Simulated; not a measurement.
# C₂H₆FInS: one molecule under many settings, part 2 of 2

Gaussian basis; the settings change from run to run. The steps go on from the part before.

**9. r2SCANh/def2-SVP**

Set apart from the defaults: atoms shaken by 0.03 Å, a grid of angular degree 11, D3(BJ) dispersion, the search for lower states set to off.

The input, in.yaml:

```yaml
crystal:
  periodic: [false, false, false]
  atoms:
    - {symbol: C, position_ang: [-1.583574, 0.387931, 1.517761]}
    - {symbol: S, position_ang: [-0.866442, 1.840052, 0.761536]}
    - {symbol: In, position_ang: [0.708435, 0.857403, -0.712549]}
    - {symbol: C, position_ang: [1.295051, -1.156288, -1.165673]}
    - {symbol: F, position_ang: [1.667218, 2.252657, -1.736549]}
    - {symbol: H, position_ang: [-2.357338, 0.782795, 2.291807]}
    - {symbol: H, position_ang: [-2.056544, -0.315329, 0.832774]}
    - {symbol: H, position_ang: [-0.875424, -0.180312, 2.121905]}
    - {symbol: H, position_ang: [1.575719, -1.678323, -0.235057]}
    - {symbol: H, position_ang: [2.116569, -1.136148, -1.867886]}
    - {symbol: H, position_ang: [0.480598, -1.719152, -1.617931]}
basis:
  gaussian: {orbitals: def2-SVP, final_grid: {core_spheres: 5, valence_spheres: 4, degree: 11}}
hamiltonian: {xc: {name: r2SCANh}, dispersion: d3bj}
scf: {lower_state_search: off}
output: {forces: true}
```

Started as:

```
$ dft run in.yaml --threads 4 --pin off --events-out ev --progress --plain --max-ram 10444MiB
```

Log:

```text
Warning: the engine holds no damping parameters fitted to this dispersion correction and functional, so the run takes those fitted to r2scanh beside the three-body term, which d3bj leaves out (hamiltonian.dispersion, under Limitations)
Functional definition: r2SCANh
  name "r2SCANh"
  cite "Bursch, Neugebauer, Ehlert & Grimme, J. Chem. Phys. 156, 134105 (2022) doi:10.1063/5.0086040"
  cite "Furness, Kaplan, Ning, Perdew & Sun, J. Phys. Chem. Lett. 11, 8208 (2020) doi:10.1021/acs.jpclett.0c02405"
  cite "Furness, Kaplan, Ning, Perdew & Sun, J. Phys. Chem. Lett. 11, 9248 (2020) doi:10.1021/acs.jpclett.0c03077"
  parent r2scan
  parameter a = 0.1
  parameter k0 = 0.174
  parameter k1 = 0.065
  parameter a1 = 4.9479
  exchange = (1 - a)*r2scan_x(k0 = k0, k1 = k1, a1 = a1) + a*exact_x
  correlation = r2scan_c
these checks for a lower state are left out or cut short: stability, starts, cluster_reference, orbital_swaps, neighbouring_geometries, increment
1230 factors; integrals over basis functions are off by at most 1.2e-3 eV
mean field evaluation 1: about -20879.5295 eV, gradient 6.8e1 eV
mean field evaluation 2: about -20857.3497 eV, gradient 1.2e2 eV
mean field evaluation 4: about -20890.0213 eV, gradient 6.5e0 eV
mean field evaluation 8: about -20890.2390 eV, gradient 1.0e0 eV
mean field evaluation 16: about -20890.2413 eV, gradient 1.0e-4 eV
mean field -20890.24132256 eV, -767.7022086900 hartree, gradient 5.7e-6 eV, S^2 0.000000; 0 other end points of the search recorded, 0 dependent functions left out
the calculation of the forces begins
reference -20890.24133313 eV, -767.7022090785 hartree; 32, 32 occupied and 84, 84 virtual orbitals, 1230 factors
Total energy: -20890.31263756 eV, -767.7048294677 hartree
Atom 0 at    -1.583574     0.387931     1.517761 Å, force    -1.306528     0.246194     1.993932 eV/Å
Atom 1 at    -0.866442     1.840052     0.761536 Å, force     0.117754     0.672659    -0.239799 eV/Å
Atom 2 at     0.708435     0.857403    -0.712549 Å, force     0.500259    -0.211655    -0.571634 eV/Å
Atom 3 at     1.295051    -1.156288    -1.165673 Å, force    -0.404029     0.264018     0.734150 eV/Å
Atom 4 at     1.667218     2.252657    -1.736549 Å, force    -0.238429    -0.155922     0.263906 eV/Å
Atom 5 at    -2.357338     0.782795     2.291807 Å, force     0.958153    -0.758034    -1.379601 eV/Å
Atom 6 at    -2.056544    -0.315329     0.832774 Å, force    -0.359077     0.060029    -0.274557 eV/Å
Atom 7 at    -0.875424    -0.180312     2.121905 Å, force     0.362133    -0.027266     0.107337 eV/Å
Atom 8 at     1.575719    -1.678323    -0.235057 Å, force     0.152482     0.047719    -0.167463 eV/Å
Atom 9 at     2.116569    -1.136148    -1.867886 Å, force     0.587704    -0.046275    -0.308495 eV/Å
Atom 10 at     0.480598    -1.719152    -1.617931 Å, force    -0.370423    -0.091468    -0.157776 eV/Å
Dipole moment:    -0.247193    -0.907286     0.307990 e Å
Checks for a lower state left out: stability, starts, cluster_reference, orbital_swaps, neighbouring_geometries, increment
```

It took 0.85 s on 4 threads of Intel Xeon 6975P-C, shared host.

Largest force 2.397 eV/Å, dipole 4.75 D.

**10. rPW86-PBE/def2-mTZVPP**

This run has coordinates scaled by 0.96, D3(BJ) with three-body dispersion.

The input, in.yaml:

```yaml
crystal:
  periodic: [false, false, false]
  atoms:
    - {symbol: C, position_ang: [-1.536217, 0.360915, 1.480490]}
    - {symbol: S, position_ang: [-0.834884, 1.760113, 0.699158]}
    - {symbol: In, position_ang: [0.674075, 0.806217, -0.703792]}
    - {symbol: C, position_ang: [1.248408, -1.110580, -1.134064]}
    - {symbol: F, position_ang: [1.567175, 2.156290, -1.664073]}
    - {symbol: H, position_ang: [-2.257909, 0.727153, 2.143899]}
    - {symbol: H, position_ang: [-2.009683, -0.272720, 0.796586]}
    - {symbol: H, position_ang: [-0.826634, -0.175996, 2.029696]}
    - {symbol: H, position_ang: [1.552122, -1.597897, -0.259477]}
    - {symbol: H, position_ang: [2.040936, -1.074113, -1.814785]}
    - {symbol: H, position_ang: [0.445300, -1.633908, -1.553861]}
basis:
  gaussian: {orbitals: def2-mTZVPP}
hamiltonian: {xc: {name: rPW86-PBE}, dispersion: d3bjatm}
output: {forces: true}
```

The command is unchanged.

Log:

```text
Functional definition: rPW86-PBE
  name "rPW86-PBE"
  cite "Murray, Lee & Langreth, J. Chem. Theory Comput. 5, 2754 (2009) doi:10.1021/ct900365q"
  cite "Perdew, Burke & Ernzerhof, Phys. Rev. Lett. 77, 3865 (1996) doi:10.1103/PhysRevLett.77.3865"
  parent pbe
  exchange = rpw86_x
  correlation = pbe_c
1480 factors; their error is unknown
mean field evaluation 1: about -20906.7028 eV, gradient 9.7e1 eV
mean field evaluation 2: about -20849.1807 eV, gradient 1.9e2 eV
mean field evaluation 4: about -20925.4275 eV, gradient 1.4e1 eV
mean field evaluation 8: about -20925.8362 eV, gradient 1.4e-1 eV
mean field evaluation 16: about -20925.8165 eV, gradient 1.2e-3 eV
mean field -20925.81654882 eV, -769.0095741413 hartree, gradient 1.1e-5 eV, S^2 0.000000; 0 other end points of the search recorded, 0 dependent functions left out
the calculation of the forces begins
reference -20925.81669584 eV, -769.0095795440 hartree; 32, 32 occupied and 123, 123 virtual orbitals, 1480 factors
Total energy: -20926.05360350 eV, -769.0182857402 hartree
Atom 0 at    -1.536217     0.360915     1.480490 Å, force    -0.149788    -0.340442     0.170148 eV/Å
Atom 1 at    -0.834884     1.760113     0.699158 Å, force    -0.352315     2.882571     0.140298 eV/Å
Atom 2 at     0.674075     0.806217    -0.703792 Å, force    -0.614824    -1.248132     0.686203 eV/Å
Atom 3 at     1.248408    -1.110580    -1.134064 Å, force    -0.001408    -0.081773     0.014488 eV/Å
Atom 4 at     1.567175     2.156290    -1.664073 Å, force     1.558482     2.354044    -1.676060 eV/Å
Atom 5 at    -2.257909     0.727153     2.143899 Å, force    -1.305800     0.506223     1.213261 eV/Å
Atom 6 at    -2.009683    -0.272720     0.796586 Å, force    -0.879214    -1.188235    -1.121581 eV/Å
Atom 7 at    -0.826634    -0.175996     2.029696 Å, force     1.170880    -1.021286     1.015303 eV/Å
Atom 8 at     1.552122    -1.597897    -0.259477 Å, force     0.543323    -0.908123     1.493613 eV/Å
Atom 9 at     2.040936    -1.074113    -1.814785 Å, force     1.395299     0.014163    -1.197206 eV/Å
Atom 10 at     0.445300    -1.633908    -1.553861 Å, force    -1.364635    -0.969009    -0.738466 eV/Å
Dipole moment:    -0.244124    -0.821622     0.292614 e Å
```

Run time: 2.2 s. Hardware: 4 threads of Intel Xeon 6975P-C, shared host; peak memory 0.29 GiB.

Largest force 3.283 eV/Å, dipole 4.35 D.

**11. All runs side by side**

| level | charge | multiplicity | geometry | functions | energy (eV) | time |
| --- | --- | --- | --- | --- | --- | --- |
| RPA/ANO-RCC-VTZP | 0 | 1 | relaxed | 276 | -175720.207 | 14 s |
| BHLYP/def2-mTZVPP | 0 | 3 | relaxed | 155 | -20892.846 | 15 s |
| BHLYP/def2-TZVPP | 0 | 1 | shaken | 269 | -20897.265 | 1.9 s |
| rPW86-PBE/ANO-RCC-VTZP | 0 | 1 | scaled | 276 | -175848.863 | 71 s |
| wB97/x2c-TZVPPall | 1 | 2 | shaken | 279 | -175789.794 | 23 s |
| revPBE/def2-mTZVPP | 0 | 1 | relaxed | 155 | -20900.201 | 1.2 s |
| B97M-V/def2-mTZVPP | 0 | 1 | relaxed | 155 | -20898.199 | 2.8 s |
| r2SCANh/def2-SVP | 0 | 1 | shaken | 116 | -20890.313 | 0.85 s |
| rPW86-PBE/def2-mTZVPP | 0 | 1 | scaled | 155 | -20926.054 | 2.2 s |

**12. What came out**

The summary covers parts 1 to 2.

| quantity | value |
| --- | --- |
| runs | 9 |
| quickest | r2SCANh/def2-SVP, 0.85 s |
| slowest | rPW86-PBE/ANO-RCC-VTZP, 71 s |
| spread of total energies, same state and geometry | 154822.0 eV |

What this shows: rPW86-PBE/ANO-RCC-VTZP took 83 times as long as r2SCANh/def2-SVP. The jobs differ in tasks and options as well as level. Total energies at one charge and spin differ by 154822 eV between levels, so only differences within one level mean anything. Some of these runs are scalar-relativistic and others not, which shifts the totals of all-electron atoms past neon by several eV an atom and more; core potentials, where a basis has them, take the core out of the total altogether. At the PBE0-D4/def2-TZVP geometry and in the same state, the sound runs without point charges leave forces up to 1.00 eV/Å (revPBE/def2-mTZVPP), against 3.3 eV/Å where the atoms were moved.
